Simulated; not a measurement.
# CHGeN (triplet): the correlation ladder, cc-pVDZ

How much of the correlation energy of CHGeN (triplet) does each wave-function method recover here?

Method: cc-pVDZ, core rule «outside noble gas», up to 16 orbitals frozen; program: unnamed code, Gaussian basis.

The runs, in order: UHF; CCSD(T) on ROHF; CCSD(T) on UHF; BCCD(T) on ROHF; CISD; CCSDT(Q) on UHF; CASSCF and NEVPT2, 10 electrons in 10 orbitals.

22 further runs of the same task are left out: 10 that didn't finish, 12 set aside as unsound or not needed.

## (1) What is computed

The geometry is a PBE0/def2-TZVP stationary point (not a proven minimum). No spin-orbit coupling is included. The filled d shell of Ge may be among the frozen orbitals whatever the setting's name suggests; the logs give the count.

4 atoms, charge 0, spin multiplicity 3.

Atoms are counted from 1 here; the program's logs count them from 0.

Bond lengths: C1–Ge2 1.761 Å, C1–H4 1.081 Å, Ge2–N3 1.714 Å. Angles: Ge2–C1–H4 142.6°, C1–Ge2–N3 153.3°.


## (2) UHF

File in.yaml:

```yaml
crystal:
  periodic: [false, false, false]
  atoms:
    - {symbol: C, position_ang: [0.000000, -0.329717, 1.708835]}
    - {symbol: Ge, position_ang: [0.000000, 0.104328, 0.002227]}
    - {symbol: N, position_ang: [0.000000, -0.265212, -1.671357]}
    - {symbol: H, position_ang: [0.000000, 0.095735, 2.702665]}
basis:
  gaussian: {orbitals: cc-pVDZ}
magnetization: {spin_polarized: true, initial_magnetization: 2}
hamiltonian: {xc: hf}
output: {orbitals: {seedname: orbitals}}
```

The run is started by

```console
$ dft run in.yaml --threads 1 --pin off --events-out ev --progress --plain --max-ram 2393MiB
```

The log of the run:

```text
Functional definition: HF
  name "HF"
  cite "Fock, Z. Phys. 61, 126 (1930) doi:10.1007/BF01340294"
  parent pbe
  exchange = exact_x
  correlation = 0
642 factors; integrals over basis functions are off by at most 5.8e-4 eV
mean field evaluation 1: about -58988.9092 eV, gradient 2.7e1 eV
mean field evaluation 2: about -58988.9175 eV, gradient 2.7e1 eV
mean field evaluation 4: about -58994.1158 eV, gradient 5.7e0 eV
mean field evaluation 8: about -58995.8019 eV, gradient 7.8e-1 eV
mean field evaluation 16: about -58991.8020 eV, gradient 1.2e1 eV
mean field evaluation 32: about -58993.9724 eV, gradient 1.6e0 eV
mean field evaluation 64: about -58994.6047 eV, gradient 2.3e0 eV
mean field evaluation 96: about -58993.1137 eV, gradient 2.4e0 eV
mean field evaluation 128: about -58983.7291 eV, gradient 1.2e1 eV
mean field evaluation 160: about -58995.7602 eV, gradient 2.1e0 eV
mean field -58995.83294779 eV, -2168.0568720196 hartree, gradient 1.6e-5 eV, S^2 3.054768; 5 other end points of the search recorded, 0 dependent functions left out
reference -58995.83294779 eV, -2168.0568720196 hartree; 24, 22 occupied and 36, 38 virtual orbitals, 642 factors
Total energy: -58995.83294779 eV, -2168.0568720196 hartree
```

It took 4.7 s on 1 thread of Arm Neoverse V2, shared host.

From the report: ⟨S²⟩ of the determinant 3.055 (pure triplet: 2.00). The determinant is far from a pure spin state, so its energy mixes those of several spin states (harmless only where they are near-degenerate, as at dissociation).

## (3) CCSD(T) on ROHF

in.yaml: that of step 2 with these lines changed.

```diff
@@ -9,4 +9,3 @@
   gaussian: {orbitals: cc-pVDZ}
-magnetization: {spin_polarized: true, initial_magnetization: 2}
-hamiltonian: {xc: hf}
-output: {orbitals: {seedname: orbitals}}
+magnetization: {spin_polarized: false, initial_magnetization: 2}
+correlation: {method: ccsd_t, electrons: outside_noble_gas}
```

Same command.

The log of the run (excerpt; [...] marks lines left out):

```text
Functional definition: HF
  name "HF"
  cite "Fock, Z. Phys. 61, 126 (1930) doi:10.1007/BF01340294"
  parent pbe
[...]
642 factors; integrals over basis functions are off by at most 5.8e-4 eV
[...]
mean field -58993.99995563 eV, -2167.9895108000 hartree, gradient 2.4e-6 eV, S^2 2.000000; 22 other end points of the search recorded, 0 dependent functions left out
[...]
determinant -58993.99995563 eV, -2167.9895108000 hartree, with singles and doubles -59004.51214021 eV, -2168.3758264578 hartree
determinant -58993.71435617 eV, -2167.9790152133 hartree, with singles and doubles -59004.49586528 eV, -2168.3752283653 hartree
determinant -58993.69196494 eV, -2167.9781923510 hartree, with singles and doubles -59004.43655884 eV, -2168.3730488939 hartree
determinant -58993.44203704 eV, -2167.9690076700 hartree, with singles and doubles -59003.23883036 eV, -2168.3290331840 hartree
[...]
determinant -58992.64095820 eV, -2167.9395685658 hartree, with singles and doubles -59004.56029445 eV, -2168.3775960937 hartree
determinant -58992.64095820 eV, -2167.9395685658 hartree, with singles and doubles -59004.56717558 eV, -2168.3778489704 hartree
[...]
unrestricted determinant -58995.83294779 eV, -2168.0568720196 hartree, S^2 3.0548
16 core orbitals not correlated: weight in the atoms' cores, before any rotation towards them, 0.994 or more for the frozen orbitals, at most 0.005 for the correlated occupied ones
reference -58992.64095820 eV, -2167.9395685658 hartree; 8, 6 occupied and 36, 38 virtual orbitals, 642 factors
second order -11.84418877 eV of doubles, -0.75178040 eV of singles
cycle   1  -10.78901554 eV  change    5.2e-2 eV  update   1.4e-1
[...]
cycle  20  -11.92621835 eV  change   -7.9e-7 eV  update   4.0e-6
perturbative correction -0.76133720 eV, -0.0279786261 hartree
WARN: the results are in doubt because among natural orbitals full CI differs from the method by -0.110 eV
Total energy: -59005.32851375 eV, -2168.4058276323 hartree
In doubt: among natural orbitals full CI differs from the method by -0.110 eV
```

It took 41 s on 1 thread of Arm Neoverse V2, shared host.

From the report: correlation -12.6876 eV; T1 0.064; largest double amplitude 0.11. The program marks this result as in doubt; its last lines say why.

## (4) CCSD(T) on UHF

in.yaml: that of step 3 with these lines changed.

```diff
@@ -9,3 +9,3 @@
   gaussian: {orbitals: cc-pVDZ}
-magnetization: {spin_polarized: false, initial_magnetization: 2}
+magnetization: {spin_polarized: true, initial_magnetization: 2}
 correlation: {method: ccsd_t, electrons: outside_noble_gas}
```

The command is unchanged.

The log of the run (excerpt; [...] marks lines left out):

```text
Functional definition: HF
  name "HF"
  cite "Fock, Z. Phys. 61, 126 (1930) doi:10.1007/BF01340294"
  parent pbe
[...]
642 factors; integrals over basis functions are off by at most 5.8e-4 eV
[...]
mean field -58995.83294779 eV, -2168.0568720196 hartree, gradient 2.6e-6 eV, S^2 3.054768; 4 other end points of the search recorded, 0 dependent functions left out
determinant -58995.83294779 eV, -2168.0568720196 hartree, with singles and doubles -59004.74619732 eV, -2168.3844278982 hartree
determinant -58994.16873662 eV, -2167.9957133868 hartree, with singles and doubles -59003.47925750 eV, -2168.3378687184 hartree
16 core orbitals not correlated: weight in the atoms' cores, before any rotation towards them, 0.991 or more for the frozen orbitals, at most 0.007 for the correlated occupied ones
reference -58995.83294779 eV, -2168.0568720196 hartree; 8, 6 occupied and 36, 38 virtual orbitals, 642 factors
second order -7.19796707 eV of doubles, -0.00000000 eV of singles
cycle   1  -8.92036728 eV  change   -7.1e-3 eV  update   7.8e-3
[...]
cycle  14  -8.95698258 eV  change   -3.6e-6 eV  update   7.0e-6
perturbative correction -0.46481912 eV, -0.0170817874 hartree
Total energy: -59005.25474949 eV, -2168.4031168457 hartree
```

Run time: 10 s. Hardware: 1 thread of Arm Neoverse V2, shared host.

From the report: ⟨S²⟩ of the determinant 3.055 (pure triplet: 2.00); correlation -9.4218 eV; T1 0.077; largest double amplitude 0.09. The determinant is far from a pure spin state, so its energy mixes those of several spin states (harmless only where they are near-degenerate, as at dissociation).

## (5) BCCD(T) on ROHF

in.yaml: that of step 4 with these lines changed.

```diff
@@ -9,3 +9,3 @@
   gaussian: {orbitals: cc-pVDZ}
-magnetization: {spin_polarized: true, initial_magnetization: 2}
-correlation: {method: ccsd_t, electrons: outside_noble_gas}
+magnetization: {spin_polarized: false, initial_magnetization: 2}
+correlation: {method: bccd_t, electrons: outside_noble_gas}
```

Launched as before.

The log of the run (excerpt; [...] marks lines left out):

```text
Functional definition: HF
  name "HF"
  cite "Fock, Z. Phys. 61, 126 (1930) doi:10.1007/BF01340294"
  parent pbe
[...]
642 factors; integrals over basis functions are off by at most 5.8e-4 eV
[...]
mean field -58993.99995563 eV, -2167.9895108000 hartree, gradient 2.4e-6 eV, S^2 2.000000; 22 other end points of the search recorded, 0 dependent functions left out
[...]
determinant -58993.99995563 eV, -2167.9895108000 hartree, with singles and doubles -59004.51214021 eV, -2168.3758264578 hartree
determinant -58993.71435617 eV, -2167.9790152133 hartree, with singles and doubles -59004.49586528 eV, -2168.3752283653 hartree
determinant -58993.69196494 eV, -2167.9781923510 hartree, with singles and doubles -59004.43655884 eV, -2168.3730488939 hartree
determinant -58993.44203704 eV, -2167.9690076700 hartree, with singles and doubles -59003.23883036 eV, -2168.3290331840 hartree
[...]
determinant -58992.64095820 eV, -2167.9395685658 hartree, with singles and doubles -59004.56029445 eV, -2168.3775960937 hartree
determinant -58992.64095820 eV, -2167.9395685658 hartree, with singles and doubles -59004.56717558 eV, -2168.3778489704 hartree
[...]
unrestricted determinant -58995.83294779 eV, -2168.0568720196 hartree, S^2 3.0548
16 core orbitals not correlated: weight in the atoms' cores, before any rotation towards them, 0.994 or more for the frozen orbitals, at most 0.005 for the correlated occupied ones
reference -58992.64095820 eV, -2167.9395685658 hartree; 8, 6 occupied and 36, 38 virtual orbitals, 642 factors
second order -11.84418877 eV of doubles, -0.75178040 eV of singles
cycle   1  -12.00422041 eV  change   -7.8e-2 eV  update   2.6e-2
[...]
cycle  19  -12.00640504 eV  change   -3.1e-7 eV  update   6.7e-6
perturbative correction -0.64844232 eV, -0.0238298156 hartree
WARN: the results are in doubt because among natural orbitals full CI differs from the method by -0.091 eV
Total energy: -59005.29580556 eV, -2168.4046256283 hartree
In doubt: among natural orbitals full CI differs from the method by -0.091 eV
```

It took 40 s on 1 thread of Arm Neoverse V2, shared host.

From the report: correlation -12.6548 eV; largest double amplitude 0.10. Mind the lines of doubt at the end of the log.

## (6) CISD

in.yaml: that of step 5 with these lines changed.

```diff
@@ -10,2 +10,2 @@
 magnetization: {spin_polarized: false, initial_magnetization: 2}
-correlation: {method: bccd_t, electrons: outside_noble_gas}
+correlation: {active_space: {ras: {orbitals: [6, 2, 36], electrons: 14, max_holes: 2, max_particles: 2}, fixed_orbitals: true}}
```

The command is unchanged.

The log of the run (excerpt; [...] marks lines left out):

```text
Functional definition: HF
  name "HF"
  cite "Fock, Z. Phys. 61, 126 (1930) doi:10.1007/BF01340294"
  parent pbe
[...]
642 factors; integrals over basis functions are off by at most 5.8e-4 eV
[...]
mean field -58993.99995563 eV, -2167.9895108000 hartree, gradient 2.8e-6 eV, S^2 2.000000; 20 other end points of the search recorded, 0 dependent functions left out
reference -58993.99995563 eV, -2167.9895108000 hartree; 24, 22 occupied and 36, 38 virtual orbitals, 642 factors
state -59003.01267439 eV, -2168.3207221054 hartree
Total energy: -59003.01267439 eV, -2168.3207221054 hartree
```

Wall time 18 s (1 thread of Arm Neoverse V2, shared host).

From the report: 204,058 determinants.

## (7) CCSDT(Q) on UHF

in.yaml: that of step 6 with these lines changed.

```diff
@@ -9,3 +9,3 @@
   gaussian: {orbitals: cc-pVDZ}
-magnetization: {spin_polarized: false, initial_magnetization: 2}
-correlation: {active_space: {ras: {orbitals: [6, 2, 36], electrons: 14, max_holes: 2, max_particles: 2}, fixed_orbitals: true}}
+magnetization: {spin_polarized: true, initial_magnetization: 2}
+correlation: {method: ccsdt_q, electrons: outside_noble_gas}
```

Launched as before.

The log of the run (excerpt; [...] marks lines left out):

```text
Functional definition: HF
  name "HF"
  cite "Fock, Z. Phys. 61, 126 (1930) doi:10.1007/BF01340294"
  parent pbe
[...]
1140 factors; integrals over basis functions are off by at most 1.8e-7 eV
[...]
mean field -58995.83320331 eV, -2168.0568814096 hartree, gradient 2.6e-6 eV, S^2 3.054769; 4 other end points of the search recorded, 0 dependent functions left out
determinant -58995.83320331 eV, -2168.0568814096 hartree, with singles and doubles -59004.74645503 eV, -2168.3844373687 hartree
determinant -58994.16900914 eV, -2167.9957234020 hartree, with singles and doubles -59003.47951364 eV, -2168.3378781314 hartree
16 core orbitals not correlated: weight in the atoms' cores, before any rotation towards them, 0.991 or more for the frozen orbitals, at most 0.007 for the correlated occupied ones
reference -58995.83320331 eV, -2168.0568814096 hartree; 8, 6 occupied and 36, 38 virtual orbitals, 1140 factors
second order -7.19797545 eV of doubles, -0.00000000 eV of singles
cycle   1  -7.87762113 eV  change   -6.8e-1 eV  update   1.4e-1
[...]
cycle  30  -9.54729534 eV  change   -1.1e-6 eV  update   9.9e-7
perturbative correction -0.08051980 eV, -0.0029590482 hartree
Total energy: -59005.46101845 eV, -2168.4106970899 hartree
```

Run time: 80 s. Hardware: 1 thread of Arm Neoverse V2, shared host; peak memory 0.68 GiB.

From the report: ⟨S²⟩ of the determinant 3.055 (pure triplet: 2.00); correlation -9.6278 eV; T1 0.088; largest double amplitude 0.13. The determinant is far from a pure spin state, so its energy mixes those of several spin states (harmless only where they are near-degenerate, as at dissociation).

## (8) CASSCF and NEVPT2, 10 electrons in 10 orbitals

in.yaml: that of step 7 with these lines changed.

```diff
@@ -9,3 +9,3 @@
   gaussian: {orbitals: cc-pVDZ}
-magnetization: {spin_polarized: true, initial_magnetization: 2}
-correlation: {method: ccsdt_q, electrons: outside_noble_gas}
+magnetization: {spin_polarized: false, initial_magnetization: 2}
+correlation: {method: sc_nevpt2, electrons: outside_noble_gas, active_space: {window: {electrons: 10, orbitals: 10}}}
```

Launched as before.

The log of the run (excerpt; [...] marks lines left out):

```text
Functional definition: HF
  name "HF"
  cite "Fock, Z. Phys. 61, 126 (1930) doi:10.1007/BF01340294"
  parent pbe
[...]
642 factors; integrals over basis functions are off by at most 5.8e-4 eV
[...]
mean field -58993.99995563 eV, -2167.9895108000 hartree, gradient 2.8e-6 eV, S^2 2.000000; 20 other end points of the search recorded, 0 dependent functions left out
reference -58993.99995563 eV, -2167.9895108000 hartree; 24, 22 occupied and 36, 38 virtual orbitals, 642 factors
state -58998.58789055 eV, -2168.1581142985 hartree
state -58998.58789055 eV, -2168.1581142985 hartree; corrected -59004.22088998 eV, -2168.3651232095 hartree
state -58998.38606587 eV, -2168.1506973785 hartree
state -58998.38606587 eV, -2168.1506973785 hartree; corrected -59004.07939589 eV, -2168.3599233973 hartree
state -58998.58789055 eV, -2168.1581142985 hartree; corrected -59004.22088998 eV, -2168.3651232095 hartree
state -58998.47965046 eV, -2168.1541365485 hartree
state -58998.47965046 eV, -2168.1541365485 hartree; corrected -59004.00998054 eV, -2168.3573724306 hartree
state -58998.58789055 eV, -2168.1581142985 hartree; corrected -59004.22088998 eV, -2168.3651232095 hartree
[...]
the orbitals are reached from a further start. From the first start the search ends at -58998.47950834 eV, -2168.1541313256 hartree
Total energy: -59004.22088998 eV, -2168.3651232095 hartree
```

Run time: 61 s. Hardware: 1 thread of Arm Neoverse V2, shared host.

From the report: 31,752 determinants; active occupations 1.97, 1.94, 1.87, 1.84, 1.01, 1.01, 0.16, 0.12, 0.06, 0.01.

## (9) Misses and costs

No level here is safe as a reference; UCCSDT(Q) serves as a yardstick only. Rows without a time come out of other runs: HF, MP2 and CCSD of CCSD(T), CCSDT of CCSDT(Q), CASSCF and MRCISD of the multireference runs.

Differences are taken before rounding.

| method | energy from the lowest RHF (kJ/mol) | from UCCSDT(Q) (kJ/mol) | time |
| --- | --- | --- | --- |
| UHF | -176.9 | +929.0 |  |
| RMP2 | -1084.2 | +21.6 |  |
| UMP2 | -871.4 | +234.5 |  |
| RCCSD | -1019.6 | +86.2 |  |
| UCCSD | -1041.1 | +64.8 |  |
| RCCSD(T) | -1093.0 | +12.8 | 41 s |
| UCCSD(T) | -1085.9 | +19.9 | 10 s |
| BCCD(T) | -1089.9 | +15.9 | 40 s |
| UCCSDT | -1098.1 | +7.8 |  |
| UCCSDT(Q) | -1105.8 | 0 | 80 s |
| CASSCF frontier | -442.7 | +663.2 |  |
| NEVPT2 frontier | -986.2 | +119.7 | 61 s |

Among the levels timed on like hardware and quicker than the yardstick, those that no quicker one beats, quickest first: UCCSD(T) (10 s, +19.9 kJ/mol); BCCD(T) (40 s, +15.9 kJ/mol); RCCSD(T) (41 s, +12.8 kJ/mol).

Not comparable, so not listed: CISD (they don't share determinant, frozen orbitals or solution with the rows shown, or repeat one).

Left out of the table: RHF (another determinant or state than the rows shown).


With the free atoms at the same levels and basis (separate runs), the atomisation energy is 8.792 eV at UCCSDT(Q), 8.693 eV at RCCSD(T), 8.607 eV at UCCSD(T).

## (10) Results

| quantity | value |
| --- | --- |
| UCCSDT(Q) below the RHF energy | -11.4611 eV |
| RMP2 from UCCSDT(Q) | +21.6 kJ/mol |
| UMP2 from UCCSDT(Q) | +234.5 kJ/mol |
| RCCSD from UCCSDT(Q) | +86.2 kJ/mol |
| RCCSD(T) from UCCSDT(Q) | +12.8 kJ/mol |
| UCCSD(T) from UCCSDT(Q) | +19.9 kJ/mol |
| NEVPT2 frontier from UCCSDT(Q) | +119.7 kJ/mol |
| T1 diagnostic | 0.064 |

In words: RCCSD(T) misses by +12.8 kJ/mol, 1.2 % of the correlation energy. CCSD(T) misses by +12.8 kJ/mol on the restricted determinant and by +19.9 kJ/mol on the unrestricted one; the two need not hold the same state or core. Coupled cluster took another determinant than the lowest Hartree-Fock one. Warnings: spin contamination; coupled cluster took another determinant than the lowest; large T1 diagnostic.
